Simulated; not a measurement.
# Ta3N: an axial (c/a) deformation path

This session takes Ta3N and sets out to look for other minima along an axial (c/a) path.

Program: an electronic-structure code. Level of theory: DFT PBEsol, scalar-relativistic, plane waves, PAW. These are calculated values, not measurements.

2 further runs of the same task are left out: 2 that didn't finish.

## Step 1: The structure to begin with

It takes space group P-3m1 (No. 164, trigonal). Conventional cell: a = 3.001 Å, b = 3.001 Å, c = 7.450 Å, α = 90.00°, β = 90.00°, γ = 120.00°. Around Ta (site symmetry -3m) lie 12 Ta at 2.99 to 3.00 Å. Ta (site symmetry 3m) is surrounded by 3 N at 2.16 Å. Around N (site symmetry -3m) lie 6 Ta at 2.16 Å.

Structure file:

```cif
data_structure
_symmetry_space_group_name_H-M 'P 1'
_symmetry_Int_Tables_number 1
_cell_length_a 3.0005
_cell_length_b 3.0005
_cell_length_c 7.4499
_cell_angle_alpha 90.000
_cell_angle_beta 90.000
_cell_angle_gamma 120.000
_cell_volume 58.09
loop_
_atom_site_label
_atom_site_type_symbol
_atom_site_fract_x
_atom_site_fract_y
_atom_site_fract_z
_atom_site_occupancy
Ta1 Ta 0.00000 0.00000 0.50000 1
Ta2 Ta 0.33333 0.66667 0.17259 1
Ta3 Ta 0.66667 0.33333 0.82741 1
N1 N 0.00000 0.00000 0.00000 1
```

It goes back to an entry of the Materials Project, which need not be the stable form.

This cell was relaxed beforehand with the same method: volume 14.52 Å³/atom, gap on the mesh none (metal).

## Step 2: The undisturbed cell

Input file input.yaml:

```yaml
crystal:
  lattice:
    - [3.0005045962, 0.0, 0.0]
    - [-1.5002522981, 2.5985132045, 0.0]
    - [0.0, 0.0, 7.4499250813]
  atoms:
    - { symbol: Ta, position: [0.0, 0.0, 0.5] }
    - { symbol: Ta, position: [0.3333333333, 0.6666666667, 0.172585986] }
    - { symbol: Ta, position: [0.6666666667, 0.3333333333, 0.827414014] }
    - { symbol: "N", position: [0.0, 0.0, 0.0] }
basis:
  ecutwfc: 420
kpoints:
  mp_grid: { grid: [24, 24, 8] }
hamiltonian:
  xc: pbesol
scf:
  occupations: { method: gaussian, width: 0.15 }
output:
  forces: true
  stress: true
  eigenvalues: true
```

Run with:

```bash
$ dft run input.yaml --threads 1 --pin off --max-ram 2560MiB --backend cpu --events-out ev --progress --plain --runs-dir out
```

Standard output, shortened:

```text
Warning: RAYON_NUM_THREADS=1 ignored (pool sized by the plan → 1); use --threads N
[...]
Pseudopotentials: kind: paw
Pseudopotential: Ta, paw, valence charge 13, recommended cutoff 420 eV (normal), Ta.paw
Pseudopotential: N, paw, valence charge 5, recommended cutoff 420 eV (normal), N.paw
Functional definition: PBEsol
[...]
Crystal: 4 atoms, lattice volume = 58.086 Å³
Basis set: ecut = 420 eV, 1093 PW (Γ), exchange–correlation on 48×48×100 points (8 copies of the dense FFT grid, shifted against one another)
Bands: 27, of which v1, the nominal top of the filled ones, is band 22 counted from 1 (21 counted from 0)
Symmetry: 12 space group operations
Space group: P-3m1 (ITA 164), of the structure as read, at distance tolerance 3.9e-5 Å
k-points: 449 of 4608
[...]
SCF iter   1: F=—  HF=-29800.192798 eV  |F-HF|=—  |Δ(HF+E_count)|=         —  Δρ=9.94e-3  dr2=7.54e-2  ethr=1.77e-3  ⟨swp⟩=5.0  Hψ=49973  notcnv=0
[...]
SCF iter   7: F=-29800.179787 eV  HF=-29800.179787 eV  |F-HF|=2.30e-8  |Δ(HF+E_count)|=   1.71e-7  Δρ=4.37e-6  dr2=2.90e-8  ethr=2.27e-10  ⟨swp⟩=4.2  Hψ=47319  notcnv=0
[...]
SCF converged after 7 iterations
Free energy (F): -29800.179787 eV
[...]
E sigma→0 (E₀):  -29800.162126 eV
Entropy (-TS):   -0.035323 eV (-8.831 meV/atom)
Fermi energy:    19.349755 eV
[...]
--- Forces (eV/Å), atoms counted from 1 ---
  atom   1  Ta    -0.00000000    -0.00000000     0.00000000
  atom   2  Ta    -0.00000000     0.00000000    -0.00108428
  atom   3  Ta     0.00000000    -0.00000000     0.00108428
  atom   4  N      0.00000000    -0.00000000     0.00000000
[...]
--- Stress (GPa, compression-positive) ---
       -0.055311       0.000000       0.000000
       -0.000000      -0.055311       0.000000
        0.000000       0.000000       0.076041
  P = ⅓ Tr σ = -0.0115 GPa (-0.115 kbar)
--- Band table (eV; the first three rows and the last of 449) ---
  k-point 0: bands = ["-48.8120", "-48.7787", "-48.2212", "-15.7398", "-15.3923", "-15.0202", "-15.0202", "-14.9857", "-14.9857", "-14.5555", "-14.3559", "-14.3559", "2.1317", "10.6091", "12.5557", "13.6867", "13.6867", "15.7666", "17.9759", "18.8220", "18.8220", "18.9806", "19.6405", [...]
[...]
```

Run time: 27 s. Hardware: 1 thread of Arm Neoverse V2, shared host; peak memory 0.71 GiB.

Reference values: F = -29800.1798 eV; pressure -0.01 GPa; largest force 0.001 eV/Å; gap on the mesh none (metal).

## Step 3: The scan: an axial (c/a) deformation path

At fixed volume and fractional coordinates, lengths along (0.000, 0.000, 1.000) are scaled against those across it; ρ is that ratio over its starting value.

## Step 4: ρ = 0.850

Edit input.yaml of step 2 so:

```diff
@@ -2,5 +2,5 @@
   lattice:
-    - [3.0005045962, 0.0, 0.0]
-    - [-1.5002522981, 2.5985132045, 0.0]
-    - [0.0, 0.0, 7.4499250813]
+    - [3.1675342616, 0.0, 0.0]
+    - [-1.5837671308, 2.7431651379, 0.0]
+    - [0.0, 0.0, 6.6849452674]
   atoms:
```

Run with:

```bash
$ dft run input.yaml --threads 1 --pin off --max-ram 2560MiB --backend cpu --events-out ev --progress --plain --runs-dir out
```

Standard output, shortened:

```text
Warning: RAYON_NUM_THREADS=1 ignored (pool sized by the plan → 1); use --threads N
[...]
[... 4 set-up lines as earlier in the session ...]
[...]
Crystal: 4 atoms, lattice volume = 58.086 Å³
Basis set: ecut = 420 eV, 1139 PW (Γ), exchange–correlation on 48×48×90 points (8 copies of the dense FFT grid, shifted against one another)
Bands: 27, of which v1, the nominal top of the filled ones, is band 22 counted from 1 (21 counted from 0)
[... 2 set-up lines as earlier in the session ...]
k-points: 449 of 4608
[...]
SCF iter   1: F=—  HF=-29799.758060 eV  |F-HF|=—  |Δ(HF+E_count)|=         —  Δρ=9.26e-3  dr2=1.36e-1  ethr=1.77e-3  ⟨swp⟩=4.9  Hψ=50477  notcnv=0
[...]
SCF iter   7: F=-29799.739118 eV  HF=-29799.739118 eV  |F-HF|=8.15e-9  |Δ(HF+E_count)|=   1.58e-7  Δρ=4.85e-6  dr2=1.63e-8  ethr=2.27e-10  ⟨swp⟩=6.3  Hψ=50723  notcnv=0
[...]
SCF converged after 7 iterations
Free energy (F): -29799.739118 eV
[...]
E sigma→0 (E₀):  -29799.724154 eV
Entropy (-TS):   -0.029928 eV (-7.482 meV/atom)
Fermi energy:    19.242555 eV
[...]
--- Forces (eV/Å), atoms counted from 1 ---
  atom   1  Ta     0.00000000    -0.00000000     0.00000000
  atom   2  Ta    -0.00000000     0.00000000    -0.81288691
  atom   3  Ta     0.00000000    -0.00000000     0.81288691
  atom   4  N      0.00000000    -0.00000000     0.00000000
[...]
--- Stress (GPa, compression-positive) ---
       -6.019120       0.000000      -0.000000
       -0.000000      -6.019120       0.000000
       -0.000000       0.000000      15.600578
  P = ⅓ Tr σ = 1.1874 GPa (11.874 kbar)
--- Band table (eV; the first three rows and the last of 449) ---
[... band rows left out ...]
[...]
```

Wall time 26 s (1 thread of Arm Neoverse V2, shared host); peak memory 0.71 GiB.

## Step 5: The same system, input altered

Edit input.yaml of step 4 so:

```diff
@@ -13,3 +13,3 @@
 kpoints:
-  mp_grid: { grid: [24, 24, 8] }
+  mp_grid: { grid: [0, 24, 8] }
 hamiltonian:
@@ -18,5 +18,6 @@
   occupations: { method: gaussian, width: 0.15 }
+  max_iter: 50
 output:
   forces: true
+  eigenvalues: true
   stress: true
-  eigenvalues: true
```

Run with:

```bash
$ dft run input.yaml --threads 1 --pin off --max-ram 2560MiB --backend cpu --events-out ev --progress --plain --runs-dir out
```

Standard output:

```text
Error: invalid value for `kpoints.mp_grid.grid`: each dimension must be in 1..=255
```

It took 0.15 s on 1 thread of Arm Neoverse V2, shared host; peak memory 0.079 GiB.

## Step 6: Diagnosis

The run ended at the input check. Its message: «invalid value for `kpoints.mp_grid.grid`: each dimension must be in 1..=255»

Look at the input: kpoints.mp_grid.grid is [0, 24, 8]. No mesh follows from the k-point block as it stands.

Fix: set kpoints.mp_grid.grid to [24, 24, 8].

## Step 7: ρ = 1.200

Edit input.yaml of step 4 so:

```diff
@@ -2,5 +2,5 @@
   lattice:
-    - [3.1675342616, 0.0, 0.0]
-    - [-1.5837671308, 2.7431651379, 0.0]
-    - [0.0, 0.0, 6.6849452674]
+    - [2.8235829299, 0.0, 0.0]
+    - [-1.4117914649, 2.4452945469, 0.0]
+    - [0.0, 0.0, 8.4127774968]
   atoms:
```

Run with:

```bash
$ dft run input.yaml --threads 1 --pin off --max-ram 2560MiB --backend cpu --events-out ev --progress --plain --runs-dir out
```

Standard output, shortened:

```text
[...]
SCF converged after 8 iterations
Free energy (F): -29799.473127 eV
[...]
E sigma→0 (E₀):  -29799.453192 eV
Entropy (-TS):   -0.039869 eV (-9.967 meV/atom)
Fermi energy:    18.975967 eV
[...]
--- Forces (eV/Å), atoms counted from 1 ---
  atom   1  Ta     0.00000000     0.00000000     0.00000000
  atom   2  Ta     0.00000000     0.00000000     0.31708830
  atom   3  Ta    -0.00000000    -0.00000000    -0.31708830
  atom   4  N      0.00000000     0.00000000     0.00000000
[...]
--- Stress (GPa, compression-positive) ---
       15.427855       0.000000      -0.000000
        0.000000      15.427855       0.000000
       -0.000000       0.000000     -21.775602
  P = ⅓ Tr σ = 3.0267 GPa (30.267 kbar)
--- Band table (eV; the first three rows and the last of 449) ---
  k-point 0: bands = ["-48.8080", "-48.7951", "-48.4071", "-15.7155", "-15.4688", "-14.8993", "-14.7021", "-14.7021", "-14.6930", "-14.6930", "-14.2621", "-14.2621", "2.2653", "10.5541", "12.1169", "14.6541", "15.2216", "15.2216", "17.0378", "17.3832", "19.1168", "19.2694", "19.2694", [...]
[...]
```

Run time: 32 s. Hardware: 1 thread of Arm Neoverse V2, shared host; peak memory 0.71 GiB.

## Step 8: ρ = 0.920

Edit input.yaml of step 7 so:

```diff
@@ -2,5 +2,5 @@
   lattice:
-    - [2.8235829299, 0.0, 0.0]
-    - [-1.4117914649, 2.4452945469, 0.0]
-    - [0.0, 0.0, 8.4127774968]
+    - [3.0850699857, 0.0, 0.0]
+    - [-1.5425349929, 2.6717489801, 0.0]
+    - [0.0, 0.0, 7.0471003676]
   atoms:
```

Run with:

```bash
$ dft run input.yaml --threads 1 --pin off --max-ram 2560MiB --backend cpu --events-out ev --progress --plain --runs-dir out
```

Standard output, shortened:

```text
Warning: RAYON_NUM_THREADS=1 ignored (pool sized by the plan → 1); use --threads N
[...]
[... 4 set-up lines as earlier in the session ...]
[...]
Crystal: 4 atoms, lattice volume = 58.086 Å³
Basis set: ecut = 420 eV, 1115 PW (Γ), exchange–correlation on 48×48×96 points (8 copies of the dense FFT grid, shifted against one another)
Bands: 27, of which v1, the nominal top of the filled ones, is band 22 counted from 1 (21 counted from 0)
[... 2 set-up lines as earlier in the session ...]
k-points: 449 of 4608
[...]
SCF iter   1: F=—  HF=-29800.078927 eV  |F-HF|=—  |Δ(HF+E_count)|=         —  Δρ=8.94e-3  dr2=1.10e-1  ethr=1.77e-3  ⟨swp⟩=4.9  Hψ=50126  notcnv=0
[...]
SCF iter   7: F=-29800.064511 eV  HF=-29800.064511 eV  |F-HF|=1.22e-8  |Δ(HF+E_count)|=   7.64e-8  Δρ=4.57e-6  dr2=1.80e-8  ethr=2.27e-10  ⟨swp⟩=6.1  Hψ=48612  notcnv=0
[...]
SCF converged after 7 iterations
Free energy (F): -29800.064511 eV
[...]
E sigma→0 (E₀):  -29800.050874 eV
Entropy (-TS):   -0.027275 eV (-6.819 meV/atom)
Fermi energy:    19.359255 eV
[...]
--- Forces (eV/Å), atoms counted from 1 ---
  atom   1  Ta     0.00000000    -0.00000000     0.00000000
  atom   2  Ta    -0.00000000     0.00000000    -0.49292306
  atom   3  Ta     0.00000000    -0.00000000     0.49292306
  atom   4  N     -0.00000000     0.00000000     0.00000000
[...]
--- Stress (GPa, compression-positive) ---
       -3.539546      -0.000000      -0.000000
       -0.000000      -3.539546      -0.000000
       -0.000000      -0.000000       8.282013
  P = ⅓ Tr σ = 0.4010 GPa (4.010 kbar)
--- Band table (eV; the first three rows and the last of 449) ---
[... band rows left out ...]
[...]
```

It took 26 s on 1 thread of Arm Neoverse V2, shared host; peak memory 0.71 GiB.

## Step 9: Point ρ = 1.100

Edit input.yaml of step 8 so:

```diff
@@ -2,5 +2,5 @@
   lattice:
-    - [3.0850699857, 0.0, 0.0]
-    - [-1.5425349929, 2.6717489801, 0.0]
-    - [0.0, 0.0, 7.0471003676]
+    - [2.9066767356, 0.0, 0.0]
+    - [-1.4533383678, 2.5172558936, 0.0]
+    - [0.0, 0.0, 7.9386568304]
   atoms:
```

Run with:

```bash
$ dft run input.yaml --threads 1 --pin off --max-ram 2560MiB --backend cpu --events-out ev --progress --plain --runs-dir out
```

Standard output, shortened:

```text
Warning: RAYON_NUM_THREADS=1 ignored (pool sized by the plan → 1); use --threads N
[...]
[... 4 set-up lines as earlier in the session ...]
[...]
Crystal: 4 atoms, lattice volume = 58.086 Å³
Basis set: ecut = 420 eV, 1131 PW (Γ), exchange–correlation on 40×40×108 points (8 copies of the dense FFT grid, shifted against one another)
Bands: 27, of which v1, the nominal top of the filled ones, is band 22 counted from 1 (21 counted from 0)
[... 2 set-up lines as earlier in the session ...]
k-points: 449 of 4608
[...]
SCF iter   1: F=—  HF=-29800.033192 eV  |F-HF|=—  |Δ(HF+E_count)|=         —  Δρ=1.07e-2  dr2=8.04e-2  ethr=1.77e-3  ⟨swp⟩=5.0  Hψ=50262  notcnv=0
[...]
SCF iter   8: F=-29800.016993 eV  HF=-29800.016993 eV  |F-HF|=5.96e-9  |Δ(HF+E_count)|=   9.30e-9  Δρ=1.19e-6  dr2=6.30e-9  ethr=2.27e-10  ⟨swp⟩=4.0  Hψ=36667  notcnv=0
[...]
SCF converged after 8 iterations
Free energy (F): -29800.016993 eV
[...]
E sigma→0 (E₀):  -29799.996121 eV
Entropy (-TS):   -0.041743 eV (-10.436 meV/atom)
Fermi energy:    19.160531 eV
[...]
--- Forces (eV/Å), atoms counted from 1 ---
  atom   1  Ta    -0.00000000     0.00000000     0.00000000
  atom   2  Ta     0.00000000     0.00000000     0.56108402
  atom   3  Ta    -0.00000000    -0.00000000    -0.56108402
  atom   4  N      0.00000000     0.00000000     0.00000000
[...]
--- Stress (GPa, compression-positive) ---
        5.752537       0.000000       0.000000
       -0.000000       5.752537      -0.000000
        0.000000      -0.000000      -9.844472
  P = ⅓ Tr σ = 0.5535 GPa (5.535 kbar)
--- Band table (eV; the first three rows and the last of 449) ---
[... band rows left out ...]
[...]
```

It took 31 s on 1 thread of Arm Neoverse V2, shared host; peak memory 0.71 GiB.

(Part 1 of 2 ends here.)
